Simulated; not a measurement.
# BN: a line through an energy map

One line of a two-coordinate grid on BN (R3m, No. 160; 2 atoms in the cell): engineering shear strain yz is varied, at engineering shear strain xz = −22.0 %.

Program: an electronic-structure code. Level of theory: DFT LDA+D3(BJ), scalar-relativistic, plane waves, PAW. These are calculated values, not measurements.

## 1. The system as given

It takes space group R3m (No. 160, trigonal). The conventional cell has a = 2.482 Å, b = 2.482 Å, c = 8.945 Å, α = 90.00°, β = 90.00°, γ = 120.00°. Around B (site symmetry 3m) lie 3 N at 1.43 Å. Around N (site symmetry 3m) lie 3 B at 1.43 Å.

Coordinates:

```xyz
2
Lattice="1.2412 0.7166 2.9816 -1.2412 0.7166 2.9816 0.0000 -1.4332 2.9816" Properties=species:S:1:pos:R:3 pbc="T T T"
B     0.0000    0.0000    8.9450
N     0.0000    0.0000    2.9732
```

It goes back to an entry of the Materials Project, which need not be the stable form.

This cell was relaxed beforehand with the same method: volume 7.96 Å³/atom, gap on the mesh 3.78 eV.

## 2. What is varied

The energy is mapped over two homogeneous strains; x, y and z are the crystal's own axes (z along the conventional c), which in the input's Cartesian frame point along (-0.50, 0.87, 0.00), (0.87, 0.50, 0.00), (0.00, 0.00, -1.00).

The axes are (1) engineering shear strain xz: 7 values from −22.0 %; (2) engineering shear strain yz: 7 values from −22.0 %.

Nothing else is relaxed (fractional coordinates fixed). Energies count from the relaxed crystal. Points are written as (first, second).

## 3. Grid point (−22.0 %, −22.0 %)

Input file input.yaml:

```yaml
crystal:
  lattice:
    - [1.3612765158, 1.1646433051, 3.1392249703]
    - [-1.1211840331, 1.1646433051, 3.0392741716]
    - [0.1200462413, -0.9852305943, 2.7662035112]
  atoms:
    - { symbol: B, position: [3.84556e-05, 3.84556e-05, 3.84556e-05] }
    - { symbol: "N", position: [0.3323945444, 0.3323945444, 0.3323945444] }
basis:
  ecutwfc: 520.0
kpoints:
  mp_grid: { grid: [12, 12, 12] }
hamiltonian:
  xc: lda
  dispersion: d3bj
scf:
  occupations: { method: gaussian, width: 0.05 }
output:
  forces: true
  stress: true
  eigenvalues: true
```

Started as:

```
$ dft run input.yaml --threads 1 --pin off --max-ram 2048MiB --backend cpu --events-out ev --progress --plain --runs-dir out
```

Standard output, shortened:

```text
Warning: the engine holds no damping parameters fitted to this dispersion correction and functional, so the run takes those fitted to pbe (hamiltonian.dispersion, under Limitations)
Warning: RAYON_NUM_THREADS=1 ignored (pool sized by the plan → 1); use --threads N
[...]
Pseudopotentials: kind: paw
Pseudopotential: B, paw, valence charge 3, recommended cutoff 420 eV (normal), B.paw
Pseudopotential: N, paw, valence charge 5, recommended cutoff 420 eV (normal), N.paw
Functional definition: SPW92
[...]
Crystal: 2 atoms, lattice volume = 15.527 Å³
Basis set: ecut = 520 eV, 425 PW (Γ), FFT grids on a1−a2, a2−a3, a3
Bands: 8, of which v1, the nominal top of the filled ones, is band 4 counted from 1 (3 counted from 0)
Symmetry: 1 space group operations
Space group: P1 (ITA 1), of the structure as read, at distance tolerance 2.5e-5 Å
k-points: 868 of 1728 (time reversal used)
[...]
SCF iter   1: F=—  HF=-526.575128 eV  |F-HF|=—  |Δ(HF+E_count)|=         —  Δρ=8.40e-3  dr2=8.24e-3  ethr=1.77e-3  ⟨swp⟩=4.3  Hψ=45688  notcnv=0
[...]
SCF iter   6: F=-526.573195 eV  HF=-526.573195 eV  |F-HF|=1.89e-10  |Δ(HF+E_count)|=   3.04e-9  Δρ=2.80e-6  dr2=3.22e-10  ethr=1.14e-9  ⟨swp⟩=2.7  Hψ=25158  notcnv=0
[...]
SCF converged after 6 iterations
Free energy (F): -526.573195 eV
[...]
E sigma→0 (E₀):  -526.573195 eV
Fermi energy:    8.040620 eV
[...]
--- Forces (eV/Å), atoms counted from 1 ---
  atom   1  B     -0.08363904     0.05134108    -0.09041639
  atom   2  N      0.08364013    -0.05134105     0.09042240
[...]
--- Stress (GPa, compression-positive) ---
       -5.889040      -3.252995       0.658556
       -3.252995     -11.071791      -7.943755
        0.658556      -7.943756       8.832123
  P = ⅓ Tr σ = -2.7096 GPa (-27.096 kbar)
--- Band table (eV; the first three rows and the last of 868) ---
  k-point 0: bands = ["-11.7315", "3.1347", "4.8162", "4.9069", "12.3578", "17.5310", "17.7837", "19.9039"]
[...]
```

Run time: 13 s. Hardware: 1 thread of AMD EPYC 7R43 (Zen 3), shared host; peak memory 0.55 GiB.

On the map this point reads 47.6 meV/atom.

## 4. Grid point (−22.0 %, −14.7 %)

input.yaml: that of step 3 with these lines changed.

```diff
@@ -2,5 +2,5 @@
   lattice:
-    - [1.3612765158, 1.1646433051, 3.1392249703]
-    - [-1.1211840331, 1.1646433051, 3.0392741716]
-    - [0.1200462413, -0.9852305943, 2.7662035112]
+    - [1.2666420655, 1.1100060797, 3.0866963847]
+    - [-1.2158184835, 1.1100060797, 3.0655384644]
+    - [0.025411791, -1.0398678196, 2.792467804]
   atoms:
```

Started as:

```
$ dft run input.yaml --threads 1 --pin off --max-ram 2048MiB --backend cpu --events-out ev --progress --plain --runs-dir out
```

Standard output, shortened:

```text
[...]
SCF converged after 6 iterations
Free energy (F): -526.596271 eV
[...]
E sigma→0 (E₀):  -526.596271 eV
Fermi energy:    7.985882 eV
[...]
--- Forces (eV/Å), atoms counted from 1 ---
  atom   1  B     -0.01607440     0.04472526    -0.06382275
  atom   2  N      0.01607468    -0.04472583     0.06383482
[...]
--- Stress (GPa, compression-positive) ---
       -4.275580      -0.630046       0.113938
       -0.630046      -8.127678      -6.646010
        0.113938      -6.646011       6.686373
  P = ⅓ Tr σ = -1.9056 GPa (-19.056 kbar)
--- Band table (eV; the first three rows and the last of 868) ---
  k-point 0: bands = ["-11.8286", "2.9084", "4.7527", "4.8044", "12.1665", "17.6093", "17.6657", "19.7579"]
[...]
```

Wall time 22 s (1 thread of AMD EPYC 7R43 (Zen 3), shared host); peak memory 0.56 GiB.

That is 36.1 meV/atom from the zero.

## 5. The run at (−22.0 %, −7.3 %)

input.yaml: that of step 4 with these lines changed.

```diff
@@ -2,5 +2,5 @@
   lattice:
-    - [1.2666420655, 1.1100060797, 3.0866963847]
-    - [-1.2158184835, 1.1100060797, 3.0655384644]
-    - [0.025411791, -1.0398678196, 2.792467804]
+    - [1.1718785095, 1.0552943151, 3.0340961366]
+    - [-1.3105820395, 1.0552943151, 3.0918385884]
+    - [-0.069351765, -1.0945795842, 2.818767928]
   atoms:
```

Started as:

```
$ dft run input.yaml --threads 1 --pin off --max-ram 2048MiB --backend cpu --events-out ev --progress --plain --runs-dir out
```

Standard output, shortened:

```text
Warning: the engine holds no damping parameters fitted to this dispersion correction and functional, so the run takes those fitted to pbe (hamiltonian.dispersion, under Limitations)
Warning: RAYON_NUM_THREADS=1 ignored (pool sized by the plan → 1); use --threads N
[...]
Pseudopotentials: kind: paw
Pseudopotential: B, paw, valence charge 3, recommended cutoff 420 eV (normal), B.paw
Pseudopotential: N, paw, valence charge 5, recommended cutoff 420 eV (normal), N.paw
Functional definition: SPW92
[...]
Crystal: 2 atoms, lattice volume = 15.699 Å³
Basis set: ecut = 520 eV, 427 PW (Γ)
Bands: 8, of which v1, the nominal top of the filled ones, is band 4 counted from 1 (3 counted from 0)
Symmetry: 1 space group operations
Space group: P1 (ITA 1), of the structure as read, at distance tolerance 2.5e-5 Å
k-points: 868 of 1728 (time reversal used)
[...]
SCF iter   1: F=—  HF=-526.620418 eV  |F-HF|=—  |Δ(HF+E_count)|=         —  Δρ=8.60e-3  dr2=8.99e-3  ethr=1.77e-3  ⟨swp⟩=4.2  Hψ=45545  notcnv=0
[...]
SCF iter   6: F=-526.618281 eV  HF=-526.618281 eV  |F-HF|=3.44e-10  |Δ(HF+E_count)|=   1.10e-8  Δρ=3.72e-6  dr2=8.03e-10  ethr=1.10e-9  ⟨swp⟩=2.7  Hψ=24980  notcnv=0
[...]
SCF converged after 6 iterations
Free energy (F): -526.618281 eV
[...]
E sigma→0 (E₀):  -526.618281 eV
Fermi energy:    7.876655 eV
[...]
--- Forces (eV/Å), atoms counted from 1 ---
  atom   1  B      0.03879718     0.02801449    -0.05824541
  atom   2  N     -0.03879783    -0.02801595     0.05826646
[...]
--- Stress (GPa, compression-positive) ---
       -3.668280       1.534945      -0.182067
        1.534945      -5.801856      -5.276276
       -0.182067      -5.276277       4.805132
  P = ⅓ Tr σ = -1.5550 GPa (-15.550 kbar)
--- Band table (eV; the first three rows and the last of 868) ---
  k-point 0: bands = ["-11.8897", "2.7691", "4.7138", "4.7527", "12.0569", "17.5650", "17.7269", "19.6034"]
[...]
```

Wall time 15 s (1 thread of AMD EPYC 7R43 (Zen 3), shared host); peak memory 0.56 GiB.

That is 25.1 meV/atom from the zero.

## 6. Point (−22.0 %, 0.0 %)

input.yaml: that of step 5 with these lines changed.

```diff
@@ -2,5 +2,5 @@
   lattice:
-    - [1.1718785095, 1.0552943151, 3.0340961366]
-    - [-1.3105820395, 1.0552943151, 3.0918385884]
-    - [-0.069351765, -1.0945795842, 2.818767928]
+    - [1.0772440592, 1.0006570898, 2.981567551]
+    - [-1.4052164898, 1.0006570898, 3.1181028812]
+    - [-0.1639862153, -1.1492168096, 2.8450322208]
   atoms:
```

Started as:

```
$ dft run input.yaml --threads 1 --pin off --max-ram 2048MiB --backend cpu --events-out ev --progress --plain --runs-dir out
```

Standard output, shortened:

```text
Warning: the engine holds no damping parameters fitted to this dispersion correction and functional, so the run takes those fitted to pbe (hamiltonian.dispersion, under Limitations)
Warning: RAYON_NUM_THREADS=1 ignored (pool sized by the plan → 1); use --threads N
[...]
Pseudopotentials: kind: paw
Pseudopotential: B, paw, valence charge 3, recommended cutoff 420 eV (normal), B.paw
Pseudopotential: N, paw, valence charge 5, recommended cutoff 420 eV (normal), N.paw
Functional definition: SPW92
[...]
Crystal: 2 atoms, lattice volume = 15.720 Å³
Basis set: ecut = 520 eV, 423 PW (Γ)
Bands: 8, of which v1, the nominal top of the filled ones, is band 4 counted from 1 (3 counted from 0)
Symmetry: 1 space group operations
Space group: P1 (ITA 1), of the structure as read, at distance tolerance 2.5e-5 Å
k-points: 868 of 1728 (time reversal used)
[...]
SCF iter   1: F=—  HF=-526.638342 eV  |F-HF|=—  |Δ(HF+E_count)|=         —  Δρ=8.71e-3  dr2=9.27e-3  ethr=1.77e-3  ⟨swp⟩=4.2  Hψ=45429  notcnv=0
[...]
SCF iter   6: F=-526.636124 eV  HF=-526.636124 eV  |F-HF|=5.79e-10  |Δ(HF+E_count)|=   1.10e-8  Δρ=4.33e-6  dr2=1.11e-9  ethr=1.19e-9  ⟨swp⟩=2.6  Hψ=25031  notcnv=0
[...]
SCF converged after 6 iterations
Free energy (F): -526.636124 eV
[...]
E sigma→0 (E₀):  -526.636124 eV
Fermi energy:    7.794387 eV
[...]
--- Forces (eV/Å), atoms counted from 1 ---
  atom   1  B      0.07890180     0.00141640    -0.07239432
  atom   2  N     -0.07890288    -0.00141713     0.07241763
[...]
--- Stress (GPa, compression-positive) ---
       -4.179051       3.151511      -0.035414
        3.151511      -4.109363      -3.789434
       -0.035414      -3.789434       3.456883
  P = ⅓ Tr σ = -1.6105 GPa (-16.105 kbar)
--- Band table (eV; the first three rows and the last of 868) ---
  k-point 0: bands = ["-11.9129", "2.7169", "4.6936", "4.7524", "12.0257", "17.4987", "17.8467", "19.4747"]
[...]
```

Wall time 14 s (1 thread of AMD EPYC 7R43 (Zen 3), shared host); peak memory 0.55 GiB.

Energy on the map's scale: 16.1 meV/atom.

[end of part 1 of 2]
